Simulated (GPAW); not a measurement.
# LiPm3 (Pm-3m) in GPAW: single point with PBE

Aim: the single point of LiPm3 with PBE.

Program: GPAW 26.7.0. These are calculated values, not measurements. Logs are shortened: lines on timing, memory, paths and dates and some standing lists are left out, and cuts for length are marked. The log counts tension as positive stress, the text compression.

## (1) The structure

The structure is cubic, space group Pm-3m (No. 221). Conventional cell: a = 4.999 Å, b = 4.999 Å, c = 4.999 Å, α = 90.00°, β = 90.00°, γ = 90.00°. Pm (site symmetry 4/mmm) has 8 Pm at 3.53 Å and 4 Li at 3.53 Å as nearest neighbours. Li (site symmetry m-3m) is surrounded by 12 Pm at 3.53 Å.

The cell comes from a database or a generator and needn't be the stable form of this composition.

## (2) Single point, PBE, collinear spin, ferromagnetic start

Contents of run.py:

```python
from ase import Atoms
from ase.dft.bandgap import bandgap
from ase.io import write
from ase.units import GPa
from gpaw import GPAW, PW

atoms = Atoms(['Pm', 'Pm', 'Pm', 'Li'],
              cell=[[4.998942, 0.0, 0.0],
                    [0.0, 4.998942, 0.0],
                    [0.0, 0.0, 4.998942]],
              scaled_positions=[[0.0, 0.5, 0.5],
                                [0.5, 0.0, 0.5],
                                [0.5, 0.5, 0.0],
                                [0.0, 0.0, 0.0]],
              pbc=True)
atoms.set_initial_magnetic_moments([4.0, 4.0, 4.0, 0.0])

calc = GPAW(mode=PW(800),
            xc='PBE',
            kpts={'size': (6, 6, 6), 'gamma': True},
            occupations={'name': 'methfessel-paxton', 'order': 0, 'width': 0.1},
            nbands=49,
            convergence={'density': 1e-05, 'energy': 1e-05},
            maxiter=150,
            txt='gpaw.txt')
atoms.calc = calc
energy = atoms.get_potential_energy()
forces = atoms.get_forces()
stress = atoms.get_stress()
calc.write('gs.gpw')
write('result.traj', atoms)
print(f'Energy: {energy:.6f} eV')
print('Forces (eV/A):')
print(forces.round(4))
print('Stress (GPa):', (stress / GPa).round(3))
print('Moments:', calc.get_magnetic_moments().round(3))
print('Fermi level:', round(calc.get_fermi_level(), 4), 'eV')
print(f'Gap: {bandgap(calc)[0]:.4f} eV, direct: {bandgap(calc, direct=True)[0]:.4f} eV')
```

Potentials or basis: GPAW PAW data sets (gpaw-data 1.2.1), pw.

Run with:

```console
> OMP_NUM_THREADS=1 python run.py
```

gpaw.txt:

```text
__  _  _
 | _ |_)|_||  |
 |__||  | ||/\| - 26.7.0

Input parameters:
  mode=PW(ecut=800.0),
  convergence={'density': 1e-05, 'energy': 1e-05},
  kpts=MonkhorstPack(size=(6, 6, 6), gamma=True),
  maxiter=150,
  nbands=49,
  occupations=Occupations(name='methfessel-paxton', order=0, width=0.1),
  xc=XC(name='PBE')

Diagonalizing LCAO Hamiltonian
Converting LCAO to pw mode
    .-----------.
   /|           |
  / |           |
 *  |           |
 |  |           |
 |Pm|           |
 |  .--Pm-------.
 | /           /
 |/     Pm    /
 Li----------*

Atoms  # Å, Bohr magnetons
|   | symbol |        x |        y |        z |    initial magnetic moments |
|---|--------|----------|----------|----------|-----------------------------|
| 0 |     Pm | 0.000000 | 2.499471 | 2.499471 | ( 0.0000,  0.0000,  4.0000) |
| 1 |     Pm | 2.499471 | 0.000000 | 2.499471 | ( 0.0000,  0.0000,  4.0000) |
| 2 |     Pm | 2.499471 | 2.499471 | 0.000000 | ( 0.0000,  0.0000,  4.0000) |
| 3 |     Li | 0.000000 | 0.000000 | 0.000000 | ( 0.0000,  0.0000,  0.0000) |

Unit cell  # Å
| periodic |        x |        y |        z |  lengths |    angles |
|----------|----------|----------|----------|----------|-----------|
|      yes | 4.998942 | 0.000000 | 0.000000 | 4.998942 | 90.000000 |
|      yes | 0.000000 | 4.998942 | 0.000000 | 4.998942 | 90.000000 |
|      yes | 0.000000 | 0.000000 | 4.998942 | 4.998942 | 90.000000 |

Number of symmetries: 48
Symmetry operations  # r_c * U_cc + t_c -> r_c
|    | kind |            matrix            |
|----|------|------------------------------|
|  0 |  E   |  1, 0, 0,  0, 1, 0,  0, 0, 1 |
|  1 |  σ   |  1, 0, 0,  0, 1, 0,  0, 0,-1 |
|  2 |  σ   |  1, 0, 0,  0, 0, 1,  0, 1, 0 |
|  3 |  C4  |  1, 0, 0,  0, 0, 1,  0,-1, 0 |
|  4 |  C4  |  1, 0, 0,  0, 0,-1,  0, 1, 0 |
|  5 |  σ   |  1, 0, 0,  0, 0,-1,  0,-1, 0 |
|  6 |  σ   |  1, 0, 0,  0,-1, 0,  0, 0, 1 |
|  7 |  C2  |  1, 0, 0,  0,-1, 0,  0, 0,-1 |
|  8 |  σ   |  0, 1, 0,  1, 0, 0,  0, 0, 1 |
|  9 |  C2  |  0, 1, 0,  1, 0, 0,  0, 0,-1 |
| 10 |  C3  |  0, 1, 0,  0, 0, 1,  1, 0, 0 |
| 11 |  S6  |  0, 1, 0,  0, 0, 1, -1, 0, 0 |
| 12 |  S6  |  0, 1, 0,  0, 0,-1,  1, 0, 0 |
| 13 |  C3  |  0, 1, 0,  0, 0,-1, -1, 0, 0 |
| 14 |  C4  |  0, 1, 0, -1, 0, 0,  0, 0, 1 |
| 15 |  S4  |  0, 1, 0, -1, 0, 0,  0, 0,-1 |
| 16 |  C3  |  0, 0, 1,  1, 0, 0,  0, 1, 0 |
| 17 |  S6  |  0, 0, 1,  1, 0, 0,  0,-1, 0 |
| 18 |  σ   |  0, 0, 1,  0, 1, 0,  1, 0, 0 |
| 19 |  C4  |  0, 0, 1,  0, 1, 0, -1, 0, 0 |
| 20 |  C2  |  0, 0, 1,  0,-1, 0,  1, 0, 0 |
| 21 |  S4  |  0, 0, 1,  0,-1, 0, -1, 0, 0 |
| 22 |  S6  |  0, 0, 1, -1, 0, 0,  0, 1, 0 |
| 23 |  C3  |  0, 0, 1, -1, 0, 0,  0,-1, 0 |
| 24 |  S6  |  0, 0,-1,  1, 0, 0,  0, 1, 0 |
| 25 |  C3  |  0, 0,-1,  1, 0, 0,  0,-1, 0 |
| 26 |  C4  |  0, 0,-1,  0, 1, 0,  1, 0, 0 |
| 27 |  σ   |  0, 0,-1,  0, 1, 0, -1, 0, 0 |
| 28 |  S4  |  0, 0,-1,  0,-1, 0,  1, 0, 0 |
| 29 |  C2  |  0, 0,-1,  0,-1, 0, -1, 0, 0 |
| 30 |  C3  |  0, 0,-1, -1, 0, 0,  0, 1, 0 |
| 31 |  S6  |  0, 0,-1, -1, 0, 0,  0,-1, 0 |
| 32 |  C4  |  0,-1, 0,  1, 0, 0,  0, 0, 1 |
| 33 |  S4  |  0,-1, 0,  1, 0, 0,  0, 0,-1 |
| 34 |  S6  |  0,-1, 0,  0, 0, 1,  1, 0, 0 |
| 35 |  C3  |  0,-1, 0,  0, 0, 1, -1, 0, 0 |
| 36 |  C3  |  0,-1, 0,  0, 0,-1,  1, 0, 0 |
| 37 |  S6  |  0,-1, 0,  0, 0,-1, -1, 0, 0 |
| 38 |  σ   |  0,-1, 0, -1, 0, 0,  0, 0, 1 |
| 39 |  C2  |  0,-1, 0, -1, 0, 0,  0, 0,-1 |
| 40 |  σ   | -1, 0, 0,  0, 1, 0,  0, 0, 1 |
| 41 |  C2  | -1, 0, 0,  0, 1, 0,  0, 0,-1 |
| 42 |  C2  | -1, 0, 0,  0, 0, 1,  0, 1, 0 |
| 43 |  S4  | -1, 0, 0,  0, 0, 1,  0,-1, 0 |
| 44 |  S4  | -1, 0, 0,  0, 0,-1,  0, 1, 0 |
| 45 |  C2  | -1, 0, 0,  0, 0,-1,  0,-1, 0 |
| 46 |  C2  | -1, 0, 0,  0,-1, 0,  0, 0, 1 |
| 47 |  i   | -1, 0, 0,  0,-1, 0,  0, 0,-1 |

BZ-sampling:
  Number of BZ points: 216
  Number of IBZ points: 20

  Monkhorst-Pack size: [6, 6, 6]
  Monkhorst-Pack shift: [0.08333333333333333, 0.08333333333333333, 0.08333333333333333]

K-points  # in reciprocal-cell coordinates
|     |                                coordinates |     weight |
|-----|--------------------------------------------|------------|
|   0 | (  0.00000000,   0.00000000,   0.00000000) | 0.00462963 |
|   1 | (  0.16666667,   0.00000000,   0.00000000) | 0.02777778 |
|   2 | (  0.16666667,   0.16666667,   0.00000000) | 0.05555556 |
|   3 | (  0.16666667,   0.16666667,   0.16666667) | 0.03703704 |
|   4 | (  0.33333333,   0.00000000,   0.00000000) | 0.02777778 |
|   5 | (  0.33333333,   0.16666667,   0.00000000) | 0.11111111 |
|   6 | (  0.33333333,   0.16666667,   0.16666667) | 0.11111111 |
|   7 | (  0.33333333,   0.33333333,   0.00000000) | 0.05555556 |
|   8 | (  0.33333333,   0.33333333,   0.16666667) | 0.11111111 |
|   9 | (  0.33333333,   0.33333333,   0.33333333) | 0.03703704 |
| ... |                                            |            |
|  19 | (  0.50000000,   0.50000000,   0.50000000) | 0.00462963 |

Plane wave coefficients: 6488
Cutoff: 800.0 eV

Spin-components: 2 (collinear spins)
Bands:           49
Projectors:      27
Spin-degeneracy: 1
Datatype:        complex128

Parallelization:
  kpt:    1
  domain: 1
  band:   1

Density:
  Valence electrons: 46.0
  Components: 2
  Grid points: [35 35 35]
  Charge: 0.0  # |e|

Potential:
  Grid points: [35 35 35]

species:
  Pm:
    name:    Promethium
    Z:       61.0
    valence: 15
    core:    46
    charge:  0.0  # [|e|]
    compensation charges:
      type: gauss
      rc: 0.35  # [Å]
      lmax: 2
    cutoffs:
      filter: 1.17  # [Å]
      core: 1.99  # [Å]
    projectors
    | kind |    occ | energy [eV] | rcut [Å] |
    |------|--------|-------------|----------|
    |   5s |  2.000 |     -41.873 |    1.164 |
    |   6s |  2.000 |      -3.542 |    1.164 |
    |   5p |  6.000 |     -22.672 |    1.164 |
    |   6p |  0.000 |      -1.220 |    1.164 |
    |   5d |  0.000 |      -1.803 |    1.164 |
    |   4f |  5.000 |      -2.148 |    1.164 |
    |    d |        |      25.408 |    1.164 |
    |    f |        |      25.063 |    1.164 |

    Using partial waves for Pm as LCAO basis

  Li:
    name:    Lithium
    Z:       3.0
    valence: 1
    core:    2
    charge:  0.0  # [|e|]
    compensation charges:
      type: gauss
      rc: 0.33  # [Å]
      lmax: 2
    cutoffs:
      filter: 1.91  # [Å]
      core: 2.55  # [Å]
    projectors
    | kind |    occ | energy [eV] | rcut [Å] |
    |------|--------|-------------|----------|
    |   2s |  1.000 |      -2.874 |    1.058 |
    |   2p |  0.000 |      -1.090 |    1.058 |
    |    s |        |      24.337 |    1.058 |

    Using partial waves for Li as LCAO basis

Reference energy: -818219.954404  # eV

eigensolver:
  PPCG
  Converge bands: occupied
  niter=2

density mixing:
  MSR1-Mixer
  Pratt-step length: 0.05
  Maximum mixing coefficient: 0.75
  Old densities: 10
  SVD Regularization: 0.005
  Good broyden scale: 1.0
  Trust region scale: 1.0
  Backstep threshold: 4.0
  History deletion threshold: 6.0
  Fourier metric: weight=20.0, sigma=0.015

occupation numbers:
  Methfessel-Paxton:
    width: 0.1000  # eV
    order: 0

poisson solver:
  ecut: 6400.0  # eV

xc functional:
  name: PBE with 2 nearest neighbor stencil

convergence criteria:
- Maximum integral of absolute [dens]ity change: 1e-05 electrons / valence electron
- Maximum [total energy] change in last 3 cyles: 1e-05 eV / valence electron
- Maximum integral of absolute [eigenst]ate change: 4e-08 eV^2 / valence electron
maximum number of iterations: 150

SCF iterations
|iter     | |      energy | eigst |  dens |  magmom |
|---------|-|-------------|-------|-------|---------|
|iter:   1| |  -51.834813 | +0.56 |       | +12.0398|
|iter:   2| |  -22.416817 | +0.11 | -0.15 | +11.5215|
|iter:   3| |  -21.791014 | -0.34 | -0.63 | +11.5138|
|iter:   4| |  -20.275625 | -1.03 | -0.55 | +11.7875|
|iter:   5| |  -20.416275 | -2.38 | -1.06 | +12.6624|
|iter:   6| |  -20.622543 | -2.33 | -1.14 | +14.0473|
|iter:   7| |  -20.744061 | -2.67 | -1.36 | +15.3940|
|iter:   8| |  -20.763845 | -3.41 | -1.67 | +15.7371|
|iter:   9| |  -20.781668 | -3.21 | -1.86 | +16.1885|
|iter:  10| |  -20.783328 | -4.44 | -2.18 | +16.2400|
|iter:  11| |  -20.787141 | -3.63 | -2.25 | +16.4329|
|iter:  12| |  -20.788668 | -3.68 | -2.56 | +16.6154|
|iter:  13| |  -20.788783 | -4.90 | -3.03 | +16.6416|
|iter:  14| |  -20.788881c| -5.40 | -3.35 | +16.6471|
|iter:  15| |  -20.788901c| -5.85 | -3.58 | +16.6443|
|iter:  16| |  -20.788937c| -6.08 | -3.80 | +16.6478|
|iter:  17| |  -20.788937c| -6.74 | -4.32 | +16.6502|
|iter:  18| |  -20.788941c| -7.51c| -4.68 | +16.6514|
|iter:  19| |  -20.788939c| -8.29c| -5.12c| +16.6516|

Converged in 19 steps
Energy contributions relative to reference atoms: (reference = -818219.954404)

Energy contributions:
  Kinetic:         -68.744325
  Coulomb:          63.876777
  Zero:              2.776507
  External:          0.000000
  Xc:              -18.576190
  Entropy:          -0.243418
  Spinorbit:         0.000000
  ----------------------------
  Free energy:     -20.910648
  Extrapolated:    -20.788939

dipole moment: (-32.468623, -32.468623, -32.468623)  # |e|*Ang

Total magnetic moment: (0.000000, 0.000000, 16.651582)

Local magnetic moments
|        x |        y |        z |
|----------|----------|----------|
| 0.000000 | 0.000000 | 4.579163 |  # Pm   0
| 0.000000 | 0.000000 | 4.579163 |  # Pm   1
| 0.000000 | 0.000000 | 4.579163 |  # Pm   2
| 0.000000 | 0.000000 | 0.020243 |  # Li   3

Fermi level: 7.351
Eigenvalues  # (at kpt = [0.000, 0.000, 0.000])
| band index |      eig [eV] | occ [0-1] |      eig [eV] | occ [0-1] |
|------------|---------------|-----------|---------------|-----------|
|          0 |       -31.344 |     1.000 |       -29.079 |     1.000 |
|        ... |               |           |               |           |
|         15 |         6.476 |     1.000 |         7.434 |     0.120 |
|         16 |         6.662 |     1.000 |         7.965 |     0.000 |
|         17 |         6.662 |     1.000 |         7.965 |     0.000 |
|         18 |         6.662 |     1.000 |         7.965 |     0.000 |
|         19 |         7.005 |     1.000 |         9.783 |     0.000 |
|         20 |         7.169 |     0.995 |         9.783 |     0.000 |
|         21 |         7.169 |     0.995 |         9.783 |     0.000 |
|         22 |         7.169 |     0.995 |        10.071 |     0.000 |
|         23 |         7.189 |     0.989 |        10.253 |     0.000 |
|         24 |         7.189 |     0.989 |        10.253 |     0.000 |
|         25 |         7.189 |     0.989 |        10.253 |     0.000 |
|         26 |         7.219 |     0.970 |        10.366 |     0.000 |
|         27 |         7.219 |     0.970 |        10.366 |     0.000 |
|         28 |         7.219 |     0.970 |        10.366 |     0.000 |
|         29 |         7.308 |     0.729 |        10.417 |     0.000 |
|         30 |         7.308 |     0.729 |        10.417 |     0.000 |
|        ... |               |           |               |           |
|         48 |        13.983 |     0.000 |        15.223 |     0.000 |

No gap
No difference between direct/indirect transitions

Forces  # eV/Ang
|       x |        y |       z |
|---------|----------|---------|
| 0.00000 |  0.00000 | 0.00000 |  # Pm   0
| 0.00000 | -0.00000 | 0.00000 |  # Pm   1
| 0.00000 |  0.00000 | 0.00000 |  # Pm   2
| 0.00000 |  0.00000 | 0.00000 |  # Li   3

Stress tensor  # eV/Ang^3
|         x |         y |         z |
|-----------|-----------|-----------|
| -0.003773 |  0.000000 |  0.000000 |
|  0.000000 | -0.003773 |  0.000000 |
|  0.000000 |  0.000000 | -0.003773 |

# Writing to gs.gpw (mode='')
```

Wall time 8.6 min (1 thread of Arm Neoverse V1, shared host); peak memory 0.5 GiB.

Results:

```yaml
Free_energy: -20.9106 eV
Pressure: 0.6 GPa
Band_gap_on_the_k_mesh: none (metal or under the smearing width)
Net_moment: 16.65 μB per cell
Site_moments: Pm +4.58; Li +0.02 μB
```

Levels at points of the mesh, in eV from the Fermi level:
Spin up:
```csv
k point,band 27,band 28,band 29,band 30,band 31,band 32,band 33,band 34,band 35,band 36
"(0.00, 0.00, 0.00)",-0.13,-0.13,-0.13,-0.04,-0.04,-0.04,0.02,0.02,0.02,0.03
"(0.50, 0.00, 0.00)",-0.11,-0.11,-0.11,-0.06,-0.06,-0.03,0.01,0.03,0.03,0.03
"(0.50, 0.50, 0.00)",-0.06,-0.06,-0.05,-0.05,-0.02,0.02,0.02,0.02,0.10,0.10
"(0.50, 0.50, 0.50)",-0.06,-0.06,0.03,0.03,0.03,0.08,0.08,0.10,0.10,0.10
```
Spin down:
```
           k point  band 13  band 14  band 15  band 16  band 17  band 18
(0.00, 0.00, 0.00)    -3.13    -1.51     0.08     0.08     0.61     0.61
(0.50, 0.00, 0.00)    -1.56    -1.08    -0.33     0.95     0.95     1.00
(0.50, 0.50, 0.00)    -0.29    -0.29    -0.22     0.46     0.78     1.35
(0.50, 0.50, 0.50)    -1.31    -0.12    -0.12    -0.12     1.65     1.65
```

Caveat: one-centre terms of the f shell are cut off; the magnetic or orbital state may not be the lowest; spin-orbit coupling is left out, which moves the levels of the heavy elements; without U or exact exchange the f levels are misplaced, which can close gaps and shift moments and volumes. The state reached can hang on the start; a lower one may exist.
